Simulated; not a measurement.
# C4H8Br2: single points with varied inputs

How do the results and run time of C4H8Br2 respond when the settings are drawn wide?

Method: the settings change from run to run; program: unnamed code, Gaussian basis.

**1. The relaxed structure**

The structure was relaxed beforehand with PBE0-D4 in a triple-zeta def2 set.

14 atoms, charge 0, spin multiplicity 1.

Atoms are counted from 1 here; the program's logs count them from 0.

Bond lengths: C1–C2 1.509 Å, C1–H7 1.092 Å, C1–H8 1.091 Å, C1–H9 1.090 Å, C2–Br3 1.975 Å, C2–C4 1.517 Å, C2–H10 1.090 Å, C4–C5 1.509 Å, C4–Br6 1.975 Å, C4–H11 1.090 Å, C5–H12 1.092 Å, C5–H13 1.091 Å, C5–H14 1.090 Å. Angles: C2–C1–H7 110.8°, C2–C1–H8 109.9°, C2–C1–H9 110.4°, H7–C1–H8 108.6°, H7–C1–H9 108.4°, H8–C1–H9 108.7°, C1–C2–Br3 107.6°, C1–C2–C4 115.6°, C1–C2–H10 111.6°, Br3–C2–C4 107.6°, Br3–C2–H10 103.9°, C4–C2–H10 109.8°, C2–C4–C5 115.6°, C2–C4–Br6 107.6°, C2–C4–H11 109.8°, C5–C4–Br6 107.6°, C5–C4–H11 111.6°, Br6–C4–H11 103.9° and more.

**2. r2SCAN0/aug-pcseg-2**

Set apart from the defaults: atoms shaken by 0.03 Å, density fitting with cc-pVTZ-jkfit, D4 dispersion.

The input, in.yaml:

```yaml
crystal:
  periodic: [false, false, false]
  atoms:
    - {symbol: C, position_ang: [-0.115626, 0.356496, 1.988192]}
    - {symbol: C, position_ang: [0.295123, -0.291800, 0.618016]}
    - {symbol: Br, position_ang: [2.281639, -0.100755, 0.486543]}
    - {symbol: C, position_ang: [-0.248946, 0.286139, -0.654424]}
    - {symbol: C, position_ang: [0.129858, -0.288960, -1.963522]}
    - {symbol: Br, position_ang: [-2.285060, 0.134755, -0.416640]}
    - {symbol: H, position_ang: [0.111700, 1.383685, 1.975097]}
    - {symbol: H, position_ang: [-1.138244, 0.136797, 2.126533]}
    - {symbol: H, position_ang: [0.429283, -0.131709, 2.676386]}
    - {symbol: H, position_ang: [0.142082, -1.334764, 0.639537]}
    - {symbol: H, position_ang: [-0.146586, 1.440150, -0.624148]}
    - {symbol: H, position_ang: [-0.127542, -1.381501, -1.881704]}
    - {symbol: H, position_ang: [1.139019, -0.221885, -2.136022]}
    - {symbol: H, position_ang: [-0.423382, 0.125305, -2.780014]}
basis:
  gaussian: {orbitals: aug-pcseg-2, fitting: {mean_field: cc-pVTZ-jkfit}}
hamiltonian: {xc: {name: r2SCAN0}, dispersion: d4}
```

Run with:

```console
dft run in.yaml --threads 2 --pin off --events-out ev --progress --plain --max-ram 31744MiB --backend cuda --devices 0, --max-vram 18GiB
```

The log of the run:

```text
Functional definition: r2SCAN0
  name "r2SCAN0"
  cite "Bursch, Neugebauer, Ehlert & Grimme, J. Chem. Phys. 156, 134105 (2022) doi:10.1063/5.0086040"
  cite "Furness, Kaplan, Ning, Perdew & Sun, J. Phys. Chem. Lett. 11, 8208 (2020) doi:10.1021/acs.jpclett.0c02405"
  cite "Furness, Kaplan, Ning, Perdew & Sun, J. Phys. Chem. Lett. 11, 9248 (2020) doi:10.1021/acs.jpclett.0c03077"
  parent r2scan
  parameter a = 0.25
  parameter k0 = 0.174
  parameter k1 = 0.065
  parameter a1 = 4.9479
  exchange = (1 - a)*r2scan_x(k0 = k0, k1 = k1, a1 = a1) + a*exact_x
  correlation = r2scan_c
970 factors; integrals over basis functions are off by at most 7.9e-1 eV
mean field evaluation 1: about -144358.3507 eV, gradient 7.3e1 eV
mean field evaluation 2: about -144349.6709 eV, gradient 9.0e1 eV
mean field evaluation 4: about -144370.8264 eV, gradient 5.3e0 eV
mean field evaluation 8: about -144370.8879 eV, gradient 6.0e-2 eV
mean field evaluation 16: about -144370.8879 eV, gradient 6.1e-5 eV
mean field -144370.88790762 eV, -5305.5322725024 hartree, gradient 6.1e-5 eV, S^2 0.000000; 0 other end points of the search recorded, 0 dependent functions left out
reference -144370.88792786 eV, -5305.5322732465 hartree; 51, 51 occupied and 435, 435 virtual orbitals, 970 factors
Total energy: -144371.00358250 eV, -5305.5365234761 hartree
```

It took 3.4 s on 1 × H100 (card shared with other runs) with 2 threads of AMD EPYC 7R13, shared host; peak host memory 1 GiB.

**3. rPW86-PBE/def2-mTZVPP**

The input, in.yaml:

```yaml
crystal:
  periodic: [false, false, false]
  atoms:
    - {symbol: C, position_ang: [-0.092909, 0.324338, 1.930690]}
    - {symbol: C, position_ang: [0.313417, -0.303964, 0.619977]}
    - {symbol: Br, position_ang: [2.272297, -0.118049, 0.451685]}
    - {symbol: C, position_ang: [-0.313257, 0.304158, -0.620032]}
    - {symbol: C, position_ang: [0.092762, -0.324580, -1.930632]}
    - {symbol: Br, position_ang: [-2.272198, 0.119044, -0.451643]}
    - {symbol: H, position_ang: [0.107447, 1.397666, 1.924586]}
    - {symbol: H, position_ang: [-1.159670, 0.170896, 2.101408]}
    - {symbol: H, position_ang: [0.460847, -0.123884, 2.755062]}
    - {symbol: H, position_ang: [0.152193, -1.382425, 0.624599]}
    - {symbol: H, position_ang: [-0.151632, 1.382558, -0.624895]}
    - {symbol: H, position_ang: [-0.108348, -1.397768, -1.924409]}
    - {symbol: H, position_ang: [1.159645, -0.171893, -2.101278]}
    - {symbol: H, position_ang: [-0.460603, 0.123914, -2.755118]}
basis:
  gaussian: {orbitals: def2-mTZVPP}
hamiltonian: {xc: {name: rPW86-PBE}}
output: {forces: true}
```

Run with:

```console
dft run in.yaml --threads 2 --pin off --events-out ev --progress --plain --max-ram 31744MiB --backend cpu
```

The log of the run, cut to the lines that bear on the results:

```text
Functional definition: rPW86-PBE
  name "rPW86-PBE"
  cite "Murray, Lee & Langreth, J. Chem. Theory Comput. 5, 2754 (2009) doi:10.1021/ct900365q"
  cite "Perdew, Burke & Ernzerhof, Phys. Rev. Lett. 77, 3865 (1996) doi:10.1103/PhysRevLett.77.3865"
  parent pbe
[...]
1932 factors; their error is unknown
[...]
mean field -144428.39869863 eV, -5307.6457550900 hartree, gradient 4.7e-5 eV, S^2 0.000000; 0 other end points of the search recorded, 0 dependent functions left out
[...]
reference -144428.39880699 eV, -5307.6457590721 hartree; 51, 51 occupied and 137, 137 virtual orbitals, 1932 factors
Total energy: -144428.39880699 eV, -5307.6457590721 hartree
Atom 0 at    -0.092909     0.324338     1.930690 Å, force    -0.064894     0.067081     0.226669 eV/Å
Atom 1 at     0.313417    -0.303964     0.619977 Å, force    -0.400385    -0.201079     0.049057 eV/Å
[...]
Atom 4 at     0.092762    -0.324580    -1.930632 Å, force     0.064922    -0.067124    -0.226828 eV/Å
Atom 5 at    -2.272198     0.119044    -0.451643 Å, force    -0.964370    -0.057160     0.038691 eV/Å
Atom 6 at     0.107447     1.397666     1.924586 Å, force     0.020480     0.174675     0.024406 eV/Å
Atom 7 at    -1.159670     0.170896     2.101408 Å, force    -0.167611    -0.016429     0.066973 eV/Å
Atom 8 at     0.460847    -0.123884     2.755062 Å, force     0.068536    -0.057822     0.158841 eV/Å
Atom 9 at     0.152193    -1.382425     0.624599 Å, force    -0.050098    -0.164895     0.013761 eV/Å
Atom 10 at    -0.151632     1.382558    -0.624895 Å, force     0.050095     0.164810    -0.013639 eV/Å
Atom 11 at    -0.108348    -1.397768    -1.924409 Å, force    -0.020528    -0.174612    -0.024370 eV/Å
Atom 12 at     1.159645    -0.171893    -2.101278 Å, force     0.167637     0.016326    -0.066931 eV/Å
Atom 13 at    -0.460603     0.123914    -2.755118 Å, force    -0.068540     0.057814    -0.158863 eV/Å
Dipole moment:     0.000018    -0.000166     0.000003 e Å
```

Wall time 9.5 s (2 threads of AMD EPYC 7R13, shared host).

Largest force 0.967 eV/Å, dipole 0.00 D.

**4. PBE0-DH/pcseg-2**

Edit in.yaml of step 3 so:

```diff
@@ -18,4 +18,3 @@
 basis:
-  gaussian: {orbitals: def2-mTZVPP}
-hamiltonian: {xc: {name: rPW86-PBE}}
-output: {forces: true}
+  gaussian: {orbitals: pcseg-2}
+hamiltonian: {xc: {name: PBE0-DH}}
```

Run with:

```console
dft run in.yaml --threads 2 --pin off --events-out ev --progress --plain --max-ram 31744MiB --backend cuda --devices 0, --max-vram 18GiB
```

The log of the run, cut to the lines that bear on the results:

```text
Functional definition: PBE0-DH
  name "PBE0-DH"
  cite "Brémond & Adamo, J. Chem. Phys. 135, 024106 (2011) doi:10.1063/1.3604569"
  cite "Perdew, Burke & Ernzerhof, Phys. Rev. Lett. 77, 3865 (1996) doi:10.1103/PhysRevLett.77.3865"
[...]
1903 factors; integrals over basis functions are off by at most 9.6e-4 eV
[...]
mean field -144344.37049150 eV, -5304.5577754342 hartree, gradient 5.5e-6 eV, S^2 0.000000; 0 other end points of the search recorded, 0 dependent functions left out
22 core orbitals not correlated: weight in the atoms' cores, before any rotation towards them, 1.000 or more for the frozen orbitals, at most 0.000 for the correlated occupied ones
reference -144344.37051663 eV, -5304.5577763576 hartree; 29, 29 occupied and 267, 267 virtual orbitals, 1903 factors
second order -37.99403705 eV of doubles, -0.00000000 eV of singles
Total energy: -144349.11977126 eV, -5304.7323082461 hartree
```

Run time: 3.4 s. Hardware: 1 × H100 (card shared with other runs) with 2 threads of AMD EPYC 7R13, shared host; peak host memory 1.5 GiB.

**5. SPW92/def2-TZVP**

Set apart from the defaults: multiplicity 3, restricted open-shell orbitals, finite nuclei, relativity set to none.

Edit in.yaml of step 4 so:

```diff
@@ -18,3 +18,4 @@
 basis:
-  gaussian: {orbitals: pcseg-2}
-hamiltonian: {xc: {name: PBE0-DH}}
+  gaussian: {orbitals: def2-TZVP, nuclear_model: gaussian}
+magnetization: {spin_polarized: false, initial_magnetization: 2}
+hamiltonian: {xc: {name: SPW92}, pseudopotentials: {relativity: none}}
```

Run with:

```console
dft run in.yaml --threads 2 --pin off --events-out ev --progress --plain --max-ram 31744MiB --backend cpu
```

The log of the run, cut to the lines that bear on the results:

```text
Functional definition: SPW92
  name "SPW92"
  cite "Dirac, Proc. Camb. Phil. Soc. 26, 376 (1930) doi:10.1017/S0305004100016108"
  cite "Slater, Phys. Rev. 81, 385 (1951) doi:10.1103/PhysRev.81.385"
  cite "Perdew & Wang, Phys. Rev. B 45, 13244 (1992) doi:10.1103/PhysRevB.45.13244"
[...]
1824 factors; their error is unknown
[...]
mean field -144133.78930800 eV, -5296.8190596778 hartree, gradient 4.6e-6 eV, S^2 2.000000; 12 other end points of the search recorded, 0 dependent functions left out
reference -144133.78934772 eV, -5296.8190611374 hartree; 52, 50 occupied and 216, 218 virtual orbitals, 1824 factors
Total energy: -144133.78934772 eV, -5296.8190611374 hartree
```

Run time: 31 s. Hardware: 2 threads of AMD EPYC 7R13, shared host; peak memory 1.2 GiB.

**6. PBE/6-31G***

Options: D3(BJ) with three-body dispersion.

Edit in.yaml of step 5 so:

```diff
@@ -18,4 +18,4 @@
 basis:
-  gaussian: {orbitals: def2-TZVP, nuclear_model: gaussian}
-magnetization: {spin_polarized: false, initial_magnetization: 2}
-hamiltonian: {xc: {name: SPW92}, pseudopotentials: {relativity: none}}
+  gaussian: {orbitals: "6-31G*"}
+hamiltonian: {xc: {name: PBE}, dispersion: d3bjatm}
+output: {forces: true}
```

Same command.

The log of the run, cut to the lines that bear on the results:

```text
Functional definition: PBE
  name "PBE"
  cite "Perdew, Burke & Ernzerhof, Phys. Rev. Lett. 77, 3865 (1996) doi:10.1103/PhysRevLett.77.3865"
  parent pbe
[...]
1728 factors; their error is unknown
[...]
mean field -144328.45549748 eV, -5303.9729101916 hartree, gradient 2.0e-5 eV, S^2 0.000000; 0 other end points of the search recorded, 0 dependent functions left out
[...]
reference -144328.45552772 eV, -5303.9729113027 hartree; 51, 51 occupied and 95, 95 virtual orbitals, 1728 factors
Total energy: -144328.87066883 eV, -5303.9881674574 hartree
Atom 0 at    -0.092909     0.324338     1.930690 Å, force     0.016759    -0.002384     0.055518 eV/Å
Atom 1 at     0.313417    -0.303964     0.619977 Å, force    -0.144206     0.003388     0.070833 eV/Å
Atom 2 at     2.272297    -0.118049     0.451685 Å, force     0.580402     0.051516    -0.033563 eV/Å
[...]
Atom 4 at     0.092762    -0.324580    -1.930632 Å, force    -0.016709     0.002432    -0.055681 eV/Å
Atom 5 at    -2.272198     0.119044    -0.451643 Å, force    -0.580442    -0.051439     0.033603 eV/Å
Atom 6 at     0.107447     1.397666     1.924586 Å, force     0.056114     0.358615     0.008406 eV/Å
Atom 7 at    -1.159670     0.170896     2.101408 Å, force    -0.352537    -0.049077     0.076126 eV/Å
Atom 8 at     0.460847    -0.123884     2.755062 Å, force     0.170795    -0.141445     0.298176 eV/Å
Atom 9 at     0.152193    -1.382425     0.624599 Å, force    -0.083058    -0.370182     0.001066 eV/Å
Atom 10 at    -0.151632     1.382558    -0.624895 Å, force     0.083130     0.370087    -0.000980 eV/Å
Atom 11 at    -0.108348    -1.397768    -1.924409 Å, force    -0.056279    -0.358531    -0.008348 eV/Å
Atom 12 at     1.159645    -0.171893    -2.101278 Å, force     0.352584     0.048844    -0.076077 eV/Å
Atom 13 at    -0.460603     0.123914    -2.755118 Å, force    -0.170734     0.141494    -0.298213 eV/Å
Dipole moment:     0.000021    -0.000171     0.000007 e Å
```

Run time: 3 s. Hardware: 2 threads of AMD EPYC 7R13, shared host.

Largest force 0.584 eV/Å, dipole 0.00 D.

[end of part 1 of 2]
